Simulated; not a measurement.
**CuI: response to strain**

CuI is deformed so: zz strain of -1 %. What stress and forces result, by LAPW, PAW and all-electron datasets made for the crystal?

Computed with an electronic-structure code (DFT PBE, scalar-relativistic, unless a step's input says otherwise).

## Step 1: The starting structure

The structure is hexagonal, space group P6_3mc (No. 186). Conventional cell: a = 4.310 Å, b = 4.310 Å, c = 7.090 Å, α = 90.00°, β = 90.00°, γ = 120.00°. Cu (site symmetry 3m) has 4 I at 2.62 to 2.73 Å as nearest neighbours. I (site symmetry 3m) has 4 Cu at 2.62 to 2.73 Å as nearest neighbours.

Coordinates:

```
Cu I
1.0
     4.31000    0.00000    0.00000
    -2.15500    3.73257    0.00000
     0.00000    0.00000    7.09000
Cu I
2 2
Direct
  0.33333 0.66667 0.00000
  0.66667 0.33333 0.50000
  0.33333 0.66667 0.38500
  0.66667 0.33333 0.88500
```

Atoms are numbered in the order of the input: Cu1, Cu2, I3, I4.

## Step 2: The deformed structure

Space group P6_3mc before, P6_3mc after.

## Step 3: All-electron LAPW

Contents of input.yaml:

```yaml
crystal:
  lattice:
    - [4.3100002207, 0.0, 0.0]
    - [-2.1550001104, 3.7325696814, 0.0]
    - [0.0, 0.0, 7.0191]
  atoms:
    - { symbol: Cu, position: [0.3333333333, 0.6666666667, 0.0] }
    - { symbol: Cu, position: [0.6666666667, 0.3333333333, 0.5] }
    - { symbol: I, position: [0.3333333333, 0.6666666667, 0.385] }
    - { symbol: I, position: [0.6666666667, 0.3333333333, 0.885] }
kpoints:
  mp_grid: { grid: [11, 11, 6] }
  band_path:
    path:
      - [0.0, 0.0, 0.0]
      - [0.5, 0.0, 0.0]
      - [0.3333333333, 0.3333333333, 0.0]
      - [0.0, 0.0, 0.0]
      - [0.0, 0.0, 0.5]
      - [0.5, 0.0, 0.5]
      - [0.3333333333, 0.3333333333, 0.5]
      - [0.0, 0.0, 0.5]
      - [0.5, 0.0, 0.5]
    npoints: 5
scf:
  occupations: { method: fermi_dirac, width: 0.03 }
hamiltonian:
  xc: pbe
  pseudopotentials: { kind: all_electron, lapw: { basis_error: 0.001 } }
output:
  forces: true
  stress: true
  eigenvalues: true
```

Command:

```sh
$ dft run input.yaml --threads 1 --pin off --max-ram 4096MiB --backend cpu --events-out ev --progress --plain --runs-dir out
```

Log (excerpt; [...] marks lines left out):

```text
LAPW: plane waves up to 8.651 Å⁻¹, error target 1.0e-3 eV per atom; small_component_spin mean_spin; Cu in spheres of 1.296 Å, 19 of its electrons in bands, Dirac shells []; I in spheres of 1.320 Å, 25 of its electrons in bands, Dirac shells []
[...]
Pseudopotentials: kind: all_electron
Pseudopotential: Cu, LAPW, valence charge 19, Koelling and Harmon's equation, gaussian nucleus
Pseudopotential: I, LAPW, valence charge 25, Koelling and Harmon's equation, gaussian nucleus
Functional definition: PBE
[...]
Crystal: 4 atoms, lattice volume = 112.919 Å³
Basis set: ecut = 285.1397827514353 eV, 1237 PW (Γ), exchange–correlation at level 2
Bands: 53, of which v1, the nominal top of the filled ones, is band 44 counted from 1 (43 counted from 0)
Symmetry: 12 space group operations
Space group: P63mc (ITA 186), of the structure as read, at distance tolerance 4.8e-5 Å
k-points: 64 of 726 (time reversal used)
[...]
SCF iter   1: F=—  HF=-477353.313691 eV  |F-HF|=—  |Δ(HF+E_count)|=         —  Δρ=1.63e-2  dr2=2.90e-1  ethr=3.28e-4  ⟨swp⟩=2.8  Hψ=22727  notcnv=0
[...]
the basis was enlarged: its passes take 237.9 KiB over the memory plan, 1 of 1 planned eigensolver slots
[...]
SCF iter  11: F=-477352.897395 eV  HF=-477352.897395 eV  |F-HF|=5.82e-11  |Δ(HF+E_count)|=   1.18e-8  Δρ=1.05e-6  dr2=2.37e-9  ethr=3.89e-11  ⟨swp⟩=3.0  Hψ=10861  notcnv=0
[...]
NSCF: frozen V_eff on 41 k-points
SCF converged after 11 iterations
Free energy (F): -477352.897395 eV
[...]
E sigma→0 (E₀):  -477352.897395 eV
Fermi energy:    9.687328 eV
[...]
--- Forces (eV/Å), atoms counted from 1 ---
  atom   1  Cu     0.00000000     0.00000000     0.13630830
  atom   2  Cu    -0.00000000    -0.00000000     0.13630830
  atom   3  I      0.00000000     0.00000000    -0.13630950
  atom   4  I     -0.00000000    -0.00000000    -0.13630950
[...]
--- Stress (GPa, compression-positive) ---
        0.044233      -0.000000      -0.000000
       -0.000000       0.044233       0.000000
        0.000000       0.000000      -0.334866
  P = ⅓ Tr σ = -0.0821 GPa (-0.821 kbar)
--- Band table (eV; the first three rows and the last of 64) ---
[...]
```

Wall time 2.3 min (1 thread of Intel Xeon Platinum 8488C (Sapphire Rapids), shared host); peak memory 0.76 GiB.

This run gives: pressure -0.08 GPa; gap 1.13 eV, direct at Γ; largest force 0.136 eV/Å.

## Step 4: PAW with frozen cores

Contents of input.yaml:

```yaml
crystal:
  lattice:
    - [4.3100002207, 0.0, 0.0]
    - [-2.1550001104, 3.7325696814, 0.0]
    - [0.0, 0.0, 7.0191]
  atoms:
    - { symbol: Cu, position: [0.3333333333, 0.6666666667, 0.0] }
    - { symbol: Cu, position: [0.6666666667, 0.3333333333, 0.5] }
    - { symbol: I, position: [0.3333333333, 0.6666666667, 0.385] }
    - { symbol: I, position: [0.6666666667, 0.3333333333, 0.885] }
kpoints:
  mp_grid: { grid: [11, 11, 6] }
scf:
  occupations: { method: fermi_dirac, width: 0.03 }
hamiltonian:
  xc: pbe
  pseudopotentials: { kind: paw }
output:
  forces: true
  stress: true
  eigenvalues: true
  efg: { contact_densities: true }
```

Command:

```sh
$ dft run input.yaml --threads 1 --pin off --max-ram 4096MiB --backend cpu --events-out ev --progress --plain --runs-dir out
```

Log:

```text
I: output.efg is read without spin–orbit coupling, which moves field gradients at and beside such atoms by some per cent and up to a factor of two; PAW files take it under magnetization.noncollinear and magnetization.spin_orbit
Engine: dft
Pseudopotentials: kind: paw
Pseudopotential: Cu, paw, valence charge 19, recommended cutoff 420 eV (normal)
Pseudopotential: I, paw, valence charge 17, recommended cutoff 420 eV (normal)
[... 1 set-up line as earlier in the session ...]
  parameter kappa = 0.804
  parameter beta = 0.06672455060314922
  exchange = pbe_x(kappa = kappa, mu = beta*pi^2/3)
  correlation = pbe_c(beta = beta)
Crystal: 4 atoms, lattice volume = 112.919 Å³
Basis set: ecut = 420 eV, 2201 PW (Γ), exchange–correlation on 60×60×96 points (8 copies of the dense FFT grid, shifted against one another)
Bands: 44, of which v1, the nominal top of the filled ones, is band 36 counted from 1 (35 counted from 0)
[... 2 set-up lines as earlier in the session ...]
k-points: 64 of 726 (time reversal used)
Non-local potential: Cu, projectors of the file, l = 0: 3, l = 1: 2, l = 2: 3, l = 3: 1
Non-local potential: I, projectors of the file, l = 0: 2, l = 1: 2, l = 2: 2, l = 3: 2
PAW form: soft (Blöchl's): semilocal exchange-correlation on the pseudo side does not see the compensation charge
PAW one-centre angular grid: Cu, 590 points (default); XC on 64 Gauss nodes
PAW one-centre angular grid: I, 590 points (default); XC on 64 Gauss nodes
Initial density: superposition of atomic densities (neutral atoms: chi_scale 0, normalization atom), corrected by the library's trained network
Initial wavefunctions: pseudopotential atomic-orbital guess
Functional: x = pbe(κ = 0.804, μ = 0.2195149727645171), c = pbe(β = 0.06672455060314922)
SCF iter   1: F=—  HF=-28276.710054 eV  |F-HF|=—  |Δ(HF+E_count)|=         —  Δρ=1.23e-3  dr2=1.27e-3  ethr=1.77e-3  ⟨swp⟩=7.9  Hψ=12598  notcnv=0  defer=16
preconditioner: auto → Resta (q_TF=auto, 2.531 Å⁻¹)  ε∞=6.5  [insulator: Δε(μ)=1.143 eV  Ē_g=8.902 eV  σ=0.030 eV  W_gap=1.00  n_scr=34 (ndim 8)  ℏωp=21.0 eV  f_vac=0.178  D(μ)=0.00/eV (n_scr^D=0)  ε∞_Penn≈6.5]
SCF iter   2: F=—  HF=-28276.710936 eV  |F-HF|=—  |Δ(HF+E_count)|=   8.82e-4  Δρ=1.29e-3  dr2=1.11e-3  ethr=1.76e-6  ⟨swp⟩=2.5  Hψ=5574  notcnv=0  defer=125
SCF iter   3: F=—  HF=-28276.710697 eV  |F-HF|=—  |Δ(HF+E_count)|=   2.39e-4  Δρ=3.31e-4  dr2=2.14e-4  ethr=1.55e-6  ⟨swp⟩=2.0  Hψ=3440  notcnv=0  defer=66
automatic band count: iteration 3 solves 43 bands in place of 44: the levels show a gap, and the empty bands left out lie too high to hold charge; the band table lists the bands solved (type scf.n_extra_bands for more)
SCF iter   4: F=—  HF=-28276.710719 eV  |F-HF|=—  |Δ(HF+E_count)|=   2.22e-5  Δρ=1.29e-4  dr2=2.34e-5  ethr=2.98e-7  ⟨swp⟩=2.0  Hψ=3801  notcnv=0  defer=66
SCF iter   5: F=—  HF=-28276.710755 eV  |F-HF|=—  |Δ(HF+E_count)|=   3.62e-5  Δρ=4.40e-5  dr2=4.08e-6  ethr=3.25e-8  ⟨swp⟩=2.0  Hψ=3762  notcnv=0  defer=66
SCF iter   6: F=—  HF=-28276.710759 eV  |F-HF|=—  |Δ(HF+E_count)|=   4.33e-6  Δρ=2.39e-5  dr2=6.87e-7  ethr=5.67e-9  ⟨swp⟩=2.0  Hψ=3801  notcnv=0  defer=66
SCF iter   7: F=—  HF=-28276.710760 eV  |F-HF|=—  |Δ(HF+E_count)|=   7.81e-7  Δρ=2.13e-5  dr2=3.05e-7  ethr=9.55e-10  ⟨swp⟩=2.2  Hψ=4035  notcnv=0  defer=66
SCF iter   8: F=-28276.710760 eV  HF=-28276.710760 eV  |F-HF|=6.46e-9  |Δ(HF+E_count)|=   2.68e-8  Δρ=5.00e-6  dr2=2.29e-8  ethr=1.39e-10  ⟨swp⟩=7.7  Hψ=12921  notcnv=0
SCF 1 converged in 8 iterations: F = -28276.710760 eV  dr2 = 2.29e-8
SCF converged after 8 iterations
Free energy (F): -28276.710760 eV
Harris-Foulkes:  -28276.710760 eV  (|F-HF|=6.46e-9)
Internal energy: -28276.710760 eV  (E = F + TS)
E sigma→0 (E₀):  -28276.710760 eV
Fermi energy:    8.565614 eV
--- Per-component energies (eV) ---
  E_band       = -1745.551829
  E_kinetic    = 978.542101
  E_local      = -15337.453459  (includes V_loc(G=0)·N_el)
  E_nonlocal   = 627.712563
  E_hartree    = 7126.762279
  E_xc         = -430.233804
  E_vxc        = -481.751424  (∫ρ·V_xc dr)
  E_paw        = -12985.125667  (= ΣΔE_a)
  E_vpaw       = -1786.112660  (= ΣTr[D̂ρ^β])
  E_aug_tail   = 0.000593  (compensation charges beyond the density's cutoff)
  E_ewald      = -8256.915366
  E_smearing   = -0.000000  (= −TS)
  E_closure    = -0.000000  (closes the sum)
  Σ components = -28276.710760   (vs F -28276.710760, Δ=0.00e0)
--- Forces (eV/Å), atoms counted from 1 ---
  atom   1  Cu    -0.00000000    -0.00000000     0.13613295
  atom   2  Cu     0.00000000     0.00000000     0.13613295
  atom   3  I     -0.00000000     0.00000000    -0.13612427
  atom   4  I      0.00000000     0.00000000    -0.13612427
  max |Σ_I F_I| component: 1.74e-5 eV/Å
--- Stress (GPa, compression-positive) ---
        0.033142       0.000000      -0.000000
        0.000000       0.033142       0.000000
        0.000000      -0.000000      -0.344459
  P = ⅓ Tr σ = -0.0927 GPa (-0.927 kbar)
--- PAW observables at the nuclei: V_zz in 10²¹ V/m², potentials from the cell's mean, atoms counted from 1 ---
  atom   1  Cu V_zz =    +0.584916   η = 0.0000   by run symmetry: allowed
            electrostatic potential = -3755.263988 V   contact ρ = 147543.789468 e/Å³
  atom   2  Cu V_zz =    +0.584916   η = 0.0000   by run symmetry: allowed
            electrostatic potential = -3755.263988 V   contact ρ = 147543.789468 e/Å³
  atom   3  I  V_zz =    -3.090460   η = 0.0000   by run symmetry: allowed
            electrostatic potential = -8887.573375 V   contact ρ = 1603920.305847 e/Å³
  atom   4  I  V_zz =    -3.090460   η = 0.0000   by run symmetry: allowed
            electrostatic potential = -8887.573375 V   contact ρ = 1603920.305847 e/Å³
--- Band table (eV; the first three rows and the last of 64) ---
  k-point 0: bands = ["-103.4716", "-103.4716", "-60.8918", "-60.8918", "-60.8917", "-60.8917", "-60.8744", "-60.8744", "-37.7477", "-37.7477", "-37.7477", "-37.7477", "-37.7375", "-37.7374", "-37.7373", "-37.7373", "-37.7370", "-37.7370", "-5.9978", "-5.4650", "2.5388", "4.2826", "4.2826", "4.3378", "4.3378", "4.5149", "6.1144", "6.1144", "6.2254", "6.2254", "6.2809", "7.3535", "7.3535", "7.8382", "7.9780", "7.9780", "9.1123", "9.8251", "12.7995", "12.7995", "13.0714", "13.9031", "13.9031"]
  k-point 1: bands = ["-103.4716", "-103.4716", "-60.8918", "-60.8918", "-60.8918", "-60.8918", "-60.8744", "-60.8744", "-37.7477", "-37.7477", "-37.7477", "-37.7477", "-37.7374", "-37.7374", "-37.7373", "-37.7373", "-37.7370", "-37.7370", "-5.9658", "-5.5051", "2.6574", "4.2851", "4.2851", "4.3328", "4.3328", "4.3641", "6.1242", "6.1242", "6.2209", "6.2209", "6.3385", "7.3895", "7.3895", "7.5372", "7.9302", "7.9302", "9.5248", "9.8772", "12.8346", "12.8346", "12.8710", "13.7696", "13.7696"]
  k-point 2: bands = ["-103.4716", "-103.4716", "-60.8918", "-60.8918", "-60.8917", "-60.8917", "-60.8744", "-60.8744", "-37.7477", "-37.7477", "-37.7477", "-37.7477", "-37.7374", "-37.7374", "-37.7372", "-37.7372", "-37.7371", "-37.7371", "-5.8761", "-5.6109", "2.9884", "3.9677", "4.2927", "4.2927", "4.3203", "4.3203", "6.1495", "6.1495", "6.2059", "6.2059", "6.5038", "7.1058", "7.4924", "7.4924", "7.8044", "7.8044", "10.0229", "10.0794", "12.7540", "12.9542", "12.9542", "13.4742", "13.4742"]
  k-point 63: bands = ["-103.4716", "-103.4716", "-60.8918", "-60.8918", "-60.8918", "-60.8918", "-60.8744", "-60.8744", "-37.7476", "-37.7476", "-37.7475", "-37.7475", "-37.7374", "-37.7374", "-37.7372", "-37.7372", "-37.7370", "-37.7370", "-5.3258", "-5.3258", "2.6385", "2.6385", "3.6282", "3.6282", "4.5065", "4.5065", "6.0598", "6.0598", "6.2296", "6.2296", "6.3468", "6.3468", "6.4863", "6.4863", "6.9498", "6.9498", "11.2249", "11.2249", "13.0888", "13.0888", "13.5958", "13.5958", "15.4956"]
```

Wall time 21 s (1 thread of Intel Xeon Platinum 8488C (Sapphire Rapids), shared host); peak memory 0.56 GiB.

Result: pressure -0.09 GPa; gap on the k mesh 1.13 eV; largest force 0.136 eV/Å; Vzz Cu1 0.58 (η = 0.00), I3 -3.09 (η = 0.00) (10²¹ V/m²).

(Continued in part 2 of 2.)
